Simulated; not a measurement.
# GeHO (doublet): from Hartree-Fock to the top rungs at distance Ge1–O2 = 4.439 Å, cc-pVDZ

How much of the correlation energy of GeHO (doublet) does each wave-function method recover here?

Computed with an electronic-structure code, Gaussian basis. Level: cc-pVDZ, core rule «outside noble gas», up to 15 orbitals frozen.

The runs, in order: UHF; CCSD(T) on ROHF; CCSD(T) on UHF; BCCD(T) on ROHF; CISD; CCSDT(Q) on ROHF; CCSDT(Q) on UHF; CASSCF and MRCISD+Q, 3 electrons in 3 orbitals; CASSCF and NEVPT2, 3 electrons in 3 orbitals; CASSCF and MRCISD+Q, 11 electrons in 9 orbitals; CASSCF and MRCISD+Q(relaxed), 11 electrons in 9 orbitals; CASSCF and NEVPT2, 11 electrons in 9 orbitals.

36 further runs of the same task are left out: 13 for a known fault of the program, 19 that didn't finish, 4 set aside as unsound or not needed.

## Step 1: The system

The geometry derives from a PBE0/def2-TZVP stationary point (not a proven minimum). One bond is set to the value named and the two fragments are kept rigid. No spin-orbit coupling is included. The filled d shell of Ge may be among the frozen orbitals whatever the setting's name suggests; the logs give the count.

3 atoms, charge 0, spin multiplicity 2.

Atoms are counted from 1 here; the program's logs count them from 0.

Bond lengths: Ge1–H3 1.599 Å.

In the tables R marks a restricted open-shell determinant and U an unrestricted one; 'pair' is the active space of 3 electrons in 3 orbitals; 'valence' is the active space of 11 electrons in 9 orbitals; energies count from the table's Hartree-Fock row.

## Step 2: UHF

in.yaml

```yaml
crystal:
  periodic: [false, false, false]
  atoms:
    - {symbol: Ge, position_ang: [0.000000, -0.595542, 1.227145]}
    - {symbol: O, position_ang: [0.000000, -0.225146, -3.196375]}
    - {symbol: H, position_ang: [0.000000, 0.820688, 1.969230]}
basis:
  gaussian: {orbitals: cc-pVDZ}
magnetization: {spin_polarized: true, initial_magnetization: 1}
hamiltonian: {xc: hf}
output: {orbitals: {seedname: orbitals}}
```

The run is started by

```console
dft run in.yaml --threads 1 --pin off --events-out ev --progress --plain --max-ram 2393MiB
```

Log, shortened:

```text
Functional definition: HF
  name "HF"
  cite "Fock, Z. Phys. 61, 126 (1930) doi:10.1007/BF01340294"
  parent pbe
[...]
501 factors; integrals over basis functions are off by at most 9.5e-4 eV
[...]
mean field -58522.31688619 eV, -2150.6554777166 hartree, gradient 2.4e-6 eV, S^2 1.765868; 9 other end points of the search recorded, 0 dependent functions left out
reference -58522.31688619 eV, -2150.6554777166 hartree; 21, 20 occupied and 25, 26 virtual orbitals, 501 factors
Total energy: -58522.31688619 eV, -2150.6554777166 hartree
```

Wall time 6.5 s (1 thread of Arm Neoverse V2, shared host).

From the report: ⟨S²⟩ of the determinant 1.766 (pure doublet: 0.75). The determinant is far from a pure spin state, so its energy mixes those of several spin states (harmless only where they are near-degenerate, as at dissociation).

## Step 3: CCSD(T) on ROHF

in.yaml: that of step 2 with these lines changed.

```diff
@@ -8,4 +8,3 @@
   gaussian: {orbitals: cc-pVDZ}
-magnetization: {spin_polarized: true, initial_magnetization: 1}
-hamiltonian: {xc: hf}
-output: {orbitals: {seedname: orbitals}}
+magnetization: {spin_polarized: false, initial_magnetization: 1}
+correlation: {method: ccsd_t, electrons: outside_noble_gas}
```

Same command.

Log, shortened:

```text
Functional definition: HF
  name "HF"
  cite "Fock, Z. Phys. 61, 126 (1930) doi:10.1007/BF01340294"
  parent pbe
[...]
501 factors; integrals over basis functions are off by at most 9.5e-4 eV
[...]
mean field -58518.77107832 eV, -2150.5251716805 hartree, gradient 2.7e-9 eV, S^2 0.750000; 26 other end points of the search recorded, 0 dependent functions left out
[...]
determinant -58518.77107832 eV, -2150.5251716805 hartree, with singles and doubles -58525.15428571 eV, -2150.7597502255 hartree
determinant -58518.76720353 eV, -2150.5250292848 hartree, with singles and doubles -58525.23776233 eV, -2150.7628179348 hartree
determinant -58518.76716370 eV, -2150.5250278211 hartree, with singles and doubles -58525.24264573 eV, -2150.7629973962 hartree
determinant -58518.76618172 eV, -2150.5249917337 hartree, with singles and doubles -58525.24387023 eV, -2150.7630423957 hartree
[...]
determinant -58515.74665289 eV, -2150.4140260960 hartree, with singles and doubles -58525.85650040 eV, -2150.7855561392 hartree
determinant -58515.74665289 eV, -2150.4140260960 hartree, with singles and doubles -58527.71312227 eV, -2150.8537857347 hartree
unrestricted determinant -58522.31688620 eV, -2150.6554777166 hartree, S^2 1.7659
15 core orbitals not correlated: weight in the atoms' cores, before any rotation towards them, 1.000 or more for the frozen orbitals, at most 0.000 for the correlated occupied ones
reference -58517.33246870 eV, -2150.4723037523 hartree; 6, 5 occupied and 25, 26 virtual orbitals, 501 factors
second order -7.69710353 eV of doubles, -0.08902072 eV of singles
cycle   1  -10.36224730 eV  change   -1.5e-6 eV  update   1.5e-6
[...]
cycle   5  -10.36222900 eV  change    3.6e-6 eV  update   7.5e-7
perturbative correction -0.19561785 eV, -0.0071888233 hartree
WARN: these amplitudes may be one of several solutions (largest doubles amplitude 0.10, level shift 7.55 eV)
Total energy: -58527.89031555 eV, -2150.8602974676 hartree
```

Run time: 51 s. Hardware: 1 thread of Arm Neoverse V2, shared host.

From the report: correlation -10.5578 eV; T1 0.377; largest double amplitude 0.10. The report flags that the cluster equations may have other roots.

## Step 4: CCSD(T) on UHF

in.yaml: that of step 3 with these lines changed.

```diff
@@ -8,3 +8,3 @@
   gaussian: {orbitals: cc-pVDZ}
-magnetization: {spin_polarized: false, initial_magnetization: 1}
+magnetization: {spin_polarized: true, initial_magnetization: 1}
 correlation: {method: ccsd_t, electrons: outside_noble_gas}
```

The command is unchanged.

Log, shortened:

```text
Functional definition: HF
  name "HF"
  cite "Fock, Z. Phys. 61, 126 (1930) doi:10.1007/BF01340294"
  parent pbe
[...]
501 factors; integrals over basis functions are off by at most 9.5e-4 eV
[...]
mean field -58522.31688619 eV, -2150.6554777166 hartree, gradient 2.7e-9 eV, S^2 1.765868; 63 other end points of the search recorded, 0 dependent functions left out
determinant -58522.31688619 eV, -2150.6554777166 hartree, with singles and doubles -58527.74813875 eV, -2150.8550725667 hartree
determinant -58522.30615011 eV, -2150.6550831727 hartree, with singles and doubles -58527.73828000 eV, -2150.8547102643 hartree
determinant -58522.30356120 eV, -2150.6549880318 hartree, with singles and doubles -58527.73591655 eV, -2150.8546234089 hartree
determinant -58522.29509268 eV, -2150.6546768195 hartree, with singles and doubles -58527.72587137 eV, -2150.8542542552 hartree
[...]
determinant -58522.30356120 eV, -2150.6549880318 hartree, with singles and doubles -58527.73572703 eV, -2150.8546164441 hartree
determinant -58522.29509268 eV, -2150.6546768195 hartree, with singles and doubles -58527.72579855 eV, -2150.8542515794 hartree
determinant -58522.29495839 eV, -2150.6546718845 hartree, with singles and doubles -58527.72609377 eV, -2150.8542624283 hartree
determinant -58522.29055012 eV, -2150.6545098838 hartree, with singles and doubles -58527.72297320 eV, -2150.8541477497 hartree
15 core orbitals not correlated: weight in the atoms' cores, before any rotation towards them, 1.000 or more for the frozen orbitals, at most 0.000 for the correlated occupied ones
reference -58522.31688619 eV, -2150.6554777166 hartree; 6, 5 occupied and 25, 26 virtual orbitals, 501 factors
second order -4.43050032 eV of doubles, -0.00000000 eV of singles
cycle   1  -5.43112085 eV  change   -1.3e-6 eV  update   7.0e-6
perturbative correction -0.05901334 eV, -0.0021687002 hartree
Total energy: -58527.80702038 eV, -2150.8572364266 hartree
```

It took 45 s on 1 thread of Arm Neoverse V2, shared host.

From the report: ⟨S²⟩ of the determinant 1.766 (pure doublet: 0.75); correlation -5.4901 eV; T1 0.010; largest double amplitude 0.08. The determinant is far from a pure spin state, so its energy mixes those of several spin states (harmless only where they are near-degenerate, as at dissociation).

## Step 5: BCCD(T) on ROHF

in.yaml: that of step 4 with these lines changed.

```diff
@@ -8,3 +8,3 @@
   gaussian: {orbitals: cc-pVDZ}
-magnetization: {spin_polarized: true, initial_magnetization: 1}
-correlation: {method: ccsd_t, electrons: outside_noble_gas}
+magnetization: {spin_polarized: false, initial_magnetization: 1}
+correlation: {method: bccd_t, electrons: outside_noble_gas}
```

Launched as before.

Log, shortened:

```text
Functional definition: HF
  name "HF"
  cite "Fock, Z. Phys. 61, 126 (1930) doi:10.1007/BF01340294"
  parent pbe
[...]
501 factors; integrals over basis functions are off by at most 9.5e-4 eV
[...]
mean field -58518.77107832 eV, -2150.5251716805 hartree, gradient 2.7e-9 eV, S^2 0.750000; 26 other end points of the search recorded, 0 dependent functions left out
[...]
determinant -58518.77107832 eV, -2150.5251716805 hartree, with singles and doubles -58525.15428571 eV, -2150.7597502255 hartree
determinant -58518.76720353 eV, -2150.5250292848 hartree, with singles and doubles -58525.23776233 eV, -2150.7628179348 hartree
determinant -58518.76716370 eV, -2150.5250278211 hartree, with singles and doubles -58525.24264573 eV, -2150.7629973962 hartree
determinant -58518.76618172 eV, -2150.5249917337 hartree, with singles and doubles -58525.24387023 eV, -2150.7630423957 hartree
[...]
determinant -58515.74665289 eV, -2150.4140260960 hartree, with singles and doubles -58525.85650040 eV, -2150.7855561392 hartree
determinant -58515.74665289 eV, -2150.4140260960 hartree, with singles and doubles -58527.71312227 eV, -2150.8537857347 hartree
unrestricted determinant -58522.31688620 eV, -2150.6554777166 hartree, S^2 1.7659
15 core orbitals not correlated: weight in the atoms' cores, before any rotation towards them, 1.000 or more for the frozen orbitals, at most 0.000 for the correlated occupied ones
reference -58517.33246870 eV, -2150.4723037523 hartree; 6, 5 occupied and 25, 26 virtual orbitals, 501 factors
second order -7.69710353 eV of doubles, -0.08902072 eV of singles
cycle   1  -11.26128310 eV  change   -9.0e-1 eV  update   1.6e-1
[...]
cycle  38  -10.39610149 eV  change    8.1e-6 eV  update   3.7e-6
perturbative correction -0.06156087 eV, -0.0022623203 hartree
WARN: these amplitudes may be one of several solutions (largest doubles amplitude 0.08, level shift 7.55 eV)
Total energy: -58527.79013107 eV, -2150.8566157557 hartree
```

Run time: 52 s. Hardware: 1 thread of Arm Neoverse V2, shared host.

From the report: correlation -10.4577 eV; largest double amplitude 0.08. The report flags that the cluster equations may have other roots.

## Step 6: CISD

in.yaml: that of step 5 with these lines changed.

```diff
@@ -9,2 +9,2 @@
 magnetization: {spin_polarized: false, initial_magnetization: 1}
-correlation: {method: bccd_t, electrons: outside_noble_gas}
+correlation: {active_space: {ras: {orbitals: [5, 1, 25], electrons: 11, max_holes: 2, max_particles: 2}, fixed_orbitals: true}}
```

Launched as before.

Log, shortened:

```text
Functional definition: HF
  name "HF"
  cite "Fock, Z. Phys. 61, 126 (1930) doi:10.1007/BF01340294"
  parent pbe
[...]
501 factors; integrals over basis functions are off by at most 9.5e-4 eV
[...]
mean field -58518.77107832 eV, -2150.5251716805 hartree, gradient 2.7e-9 eV, S^2 0.750000; 20 other end points of the search recorded, 0 dependent functions left out
reference -58518.77107832 eV, -2150.5251716805 hartree; 21, 20 occupied and 25, 26 virtual orbitals, 501 factors
state -58524.62042767 eV, -2150.7401313042 hartree
Total energy: -58524.62042767 eV, -2150.7401313042 hartree
```

Run time: 7.5 s. Hardware: 1 thread of Arm Neoverse V2, shared host.

From the report: 21,528 determinants.

## Step 7: CCSDT(Q) on ROHF

in.yaml: that of step 6 with these lines changed.

```diff
@@ -9,2 +9,2 @@
 magnetization: {spin_polarized: false, initial_magnetization: 1}
-correlation: {active_space: {ras: {orbitals: [5, 1, 25], electrons: 11, max_holes: 2, max_particles: 2}, fixed_orbitals: true}}
+correlation: {method: ccsdt_q, electrons: outside_noble_gas}
```

Launched as before.

Log, shortened:

```text
Functional definition: HF
  name "HF"
  cite "Fock, Z. Phys. 61, 126 (1930) doi:10.1007/BF01340294"
  parent pbe
[...]
790 factors; integrals over basis functions are off by at most 1.5e-7 eV
[...]
mean field -58518.77113562 eV, -2150.5251737862 hartree, gradient 1.5e-6 eV, S^2 0.750000; 25 other end points of the search recorded, 0 dependent functions left out
[...]
determinant -58518.77113562 eV, -2150.5251737862 hartree, with singles and doubles -58525.15435224 eV, -2150.7597526704 hartree
determinant -58518.76724176 eV, -2150.5250306897 hartree, with singles and doubles -58525.23779155 eV, -2150.7628190083 hartree
determinant -58518.76720205 eV, -2150.5250292304 hartree, with singles and doubles -58525.24266859 eV, -2150.7629982365 hartree
determinant -58518.76622065 eV, -2150.5249931643 hartree, with singles and doubles -58525.24391457 eV, -2150.7630440254 hartree
[...]
determinant -58515.74670346 eV, -2150.4140279544 hartree, with singles and doubles -58525.85655687 eV, -2150.7855582145 hartree
determinant -58515.74670346 eV, -2150.4140279544 hartree, with singles and doubles -58527.71317494 eV, -2150.8537876702 hartree
unrestricted determinant -58522.31692404 eV, -2150.6554791074 hartree, S^2 1.7659
15 core orbitals not correlated: weight in the atoms' cores, before any rotation towards them, 1.000 or more for the frozen orbitals, at most 0.000 for the correlated occupied ones
reference -58517.33251200 eV, -2150.4723053433 hartree; 6, 5 occupied and 25, 26 virtual orbitals, 790 factors
second order -7.69714250 eV of doubles, -0.08902015 eV of singles
cycle   1  -10.36224583 eV  change   -3.3e-6 eV  update   3.5e-2
[...]
cycle 218  -10.46868526 eV  change   -1.0e-7 eV  update   4.3e-7
perturbative correction -0.01257307 eV, -0.0004620518 hartree
WARN: these amplitudes may be one of several solutions (largest doubles amplitude 0.26, level shift 7.55 eV)
Total energy: -58527.81377032 eV, -2150.8574844823 hartree
```

It took 2.5 min on 1 thread of Arm Neoverse V2, shared host; peak memory 0.38 GiB.

From the report: correlation -10.4813 eV; T1 0.348; largest double amplitude 0.26. The report flags that the cluster equations may have other roots.

## Step 8: CCSDT(Q) on UHF

in.yaml: that of step 7 with these lines changed.

```diff
@@ -8,3 +8,3 @@
   gaussian: {orbitals: cc-pVDZ}
-magnetization: {spin_polarized: false, initial_magnetization: 1}
+magnetization: {spin_polarized: true, initial_magnetization: 1}
 correlation: {method: ccsdt_q, electrons: outside_noble_gas}
```

The command is unchanged.

Log, shortened:

```text
Functional definition: HF
  name "HF"
  cite "Fock, Z. Phys. 61, 126 (1930) doi:10.1007/BF01340294"
  parent pbe
[...]
790 factors; integrals over basis functions are off by at most 1.5e-7 eV
[...]
mean field -58522.31692404 eV, -2150.6554791074 hartree, gradient 1.7e-8 eV, S^2 1.765868; 63 other end points of the search recorded, 0 dependent functions left out
determinant -58522.31692404 eV, -2150.6554791074 hartree, with singles and doubles -58527.74818559 eV, -2150.8550742879 hartree
determinant -58522.30619650 eV, -2150.6550848774 hartree, with singles and doubles -58527.73833492 eV, -2150.8547122823 hartree
determinant -58522.30360732 eV, -2150.6549897269 hartree, with singles and doubles -58527.73597093 eV, -2150.8546254072 hartree
determinant -58522.29512899 eV, -2150.6546781542 hartree, with singles and doubles -58527.72591579 eV, -2150.8542558879 hartree
[...]
determinant -58522.29512899 eV, -2150.6546781542 hartree, with singles and doubles -58527.72584314 eV, -2150.8542532179 hartree
determinant -58522.29499478 eV, -2150.6546732219 hartree, with singles and doubles -58527.72613836 eV, -2150.8542640671 hartree
determinant -58522.29058404 eV, -2150.6545111303 hartree, with singles and doubles -58527.72300862 eV, -2150.8541490514 hartree
15 core orbitals not correlated: weight in the atoms' cores, before any rotation towards them, 1.000 or more for the frozen orbitals, at most 0.000 for the correlated occupied ones
reference -58522.31692404 eV, -2150.6554791074 hartree; 6, 5 occupied and 25, 26 virtual orbitals, 790 factors
second order -4.43052183 eV of doubles, -0.00000000 eV of singles
cycle   1  -5.15885785 eV  change   -7.3e-1 eV  update   6.4e-2
[...]
cycle  92  -5.50535097 eV  change    4.7e-8 eV  update   1.3e-6
perturbative correction -0.00310745 eV, -0.0001141965 hartree
Total energy: -58527.82538246 eV, -2150.8579112204 hartree
```

Wall time 1.9 min (1 thread of Arm Neoverse V2, shared host); peak memory 0.28 GiB.

From the report: ⟨S²⟩ of the determinant 1.766 (pure doublet: 0.75); correlation -5.5085 eV; T1 0.011; largest double amplitude 0.08. The determinant is far from a pure spin state, so its energy mixes those of several spin states (harmless only where they are near-degenerate, as at dissociation).

## Step 9: CASSCF and MRCISD+Q, 3 electrons in 3 orbitals

in.yaml: that of step 8 with these lines changed.

```diff
@@ -8,3 +8,3 @@
   gaussian: {orbitals: cc-pVDZ}
-magnetization: {spin_polarized: true, initial_magnetization: 1}
-correlation: {method: ccsdt_q, electrons: outside_noble_gas}
+magnetization: {spin_polarized: false, initial_magnetization: 1}
+correlation: {method: fic_mrcisd_q, electrons: outside_noble_gas, active_space: {window: {electrons: 3, orbitals: 3}}}
```

Launched as before.

Log, shortened:

```text
Functional definition: HF
  name "HF"
  cite "Fock, Z. Phys. 61, 126 (1930) doi:10.1007/BF01340294"
  parent pbe
[...]
501 factors; integrals over basis functions are off by at most 9.5e-4 eV
[...]
mean field -58518.77107832 eV, -2150.5251716805 hartree, gradient 3.5e-6 eV, S^2 0.750000; 20 other end points of the search recorded, 0 dependent functions left out
reference -58518.77107832 eV, -2150.5251716805 hartree; 21, 20 occupied and 25, 26 virtual orbitals, 501 factors
state -58522.08823212 eV, -2150.6470748343 hartree
contracted CI cycle   1: correlation 0.00000000 eV, 0.0000000000 hartree, residual 2.21e1 eV
contracted CI cycle   2: correlation -5.20604747 eV, -0.1913187156 hartree, residual 1.99e0 eV
contracted CI cycle   3: correlation -5.27685989 eV, -0.1939210240 hartree, residual 4.14e-1 eV
[...]
contracted CI cycle   9: correlation -5.54211736 eV, -0.2036690563 hartree, residual 1.09e-2 eV
contracted CI cycle  10: correlation -5.54211938 eV, -0.2036691306 hartree, residual 4.04e-3 eV
contracted CI cycle  11: correlation -5.54211979 eV, -0.2036691457 hartree, residual 2.07e-3 eV
contracted CI cycle  12: correlation -5.54211990 eV, -0.2036691496 hartree, residual 1.31e-3 eV
contracted CI cycle  13: correlation -5.54211994 eV, -0.2036691513 hartree, residual 7.40e-4 eV
contracted CI cycle  14: correlation -5.54211996 eV, -0.2036691520 hartree, residual 6.98e-4 eV
contracted CI cycle  15: correlation -5.54211998 eV, -0.2036691526 hartree, residual 5.32e-4 eV
contracted CI cycle  16: correlation -5.54211998 eV, -0.2036691528 hartree, residual 2.79e-4 eV
state -58519.18414329 eV, -2150.5403515382 hartree; corrected -58525.40876877 eV, -2150.7691023056 hartree
state -58522.08823212 eV, -2150.6470748343 hartree; corrected -58527.81874205 eV, -2150.8576671900 hartree
[...]
Total energy: -58527.81874205 eV, -2150.8576671900 hartree
```

Run time: 15 s. Hardware: 1 thread of Arm Neoverse V2, shared host.

From the report: 9 determinants; active occupations 1.06, 1.00, 0.94.

## Step 10: CASSCF and NEVPT2, 3 electrons in 3 orbitals

in.yaml: that of step 9 with these lines changed.

```diff
@@ -9,2 +9,2 @@
 magnetization: {spin_polarized: false, initial_magnetization: 1}
-correlation: {method: fic_mrcisd_q, electrons: outside_noble_gas, active_space: {window: {electrons: 3, orbitals: 3}}}
+correlation: {method: sc_nevpt2, electrons: outside_noble_gas, active_space: {window: {electrons: 3, orbitals: 3}}}
```

The command is unchanged.

Log, shortened:

```text
Functional definition: HF
  name "HF"
  cite "Fock, Z. Phys. 61, 126 (1930) doi:10.1007/BF01340294"
  parent pbe
[...]
501 factors; integrals over basis functions are off by at most 9.5e-4 eV
[...]
mean field -58518.77107832 eV, -2150.5251716805 hartree, gradient 3.5e-6 eV, S^2 0.750000; 20 other end points of the search recorded, 0 dependent functions left out
reference -58518.77107832 eV, -2150.5251716805 hartree; 21, 20 occupied and 25, 26 virtual orbitals, 501 factors
state -58522.08823212 eV, -2150.6470748343 hartree
state -58522.08823212 eV, -2150.6470748343 hartree; corrected -58526.77308193 eV, -2150.8192398894 hartree
state -58519.20237530 eV, -2150.5410215522 hartree
state -58519.20237530 eV, -2150.5410215522 hartree; corrected -58523.82427830 eV, -2150.7108733545 hartree
state -58522.08823212 eV, -2150.6470748343 hartree; corrected -58526.77308193 eV, -2150.8192398894 hartree
state -58519.18414329 eV, -2150.5403515382 hartree
state -58519.18414329 eV, -2150.5403515382 hartree; corrected -58523.87215546 eV, -2150.7126328080 hartree
state -58522.08823212 eV, -2150.6470748343 hartree; corrected -58526.77308193 eV, -2150.8192398894 hartree
[...]
Total energy: -58526.77308193 eV, -2150.8192398894 hartree
```

Wall time 15 s (1 thread of Arm Neoverse V2, shared host).

From the report: 9 determinants; active occupations 1.06, 1.00, 0.94.

(Part 1 of 2 ends here.)
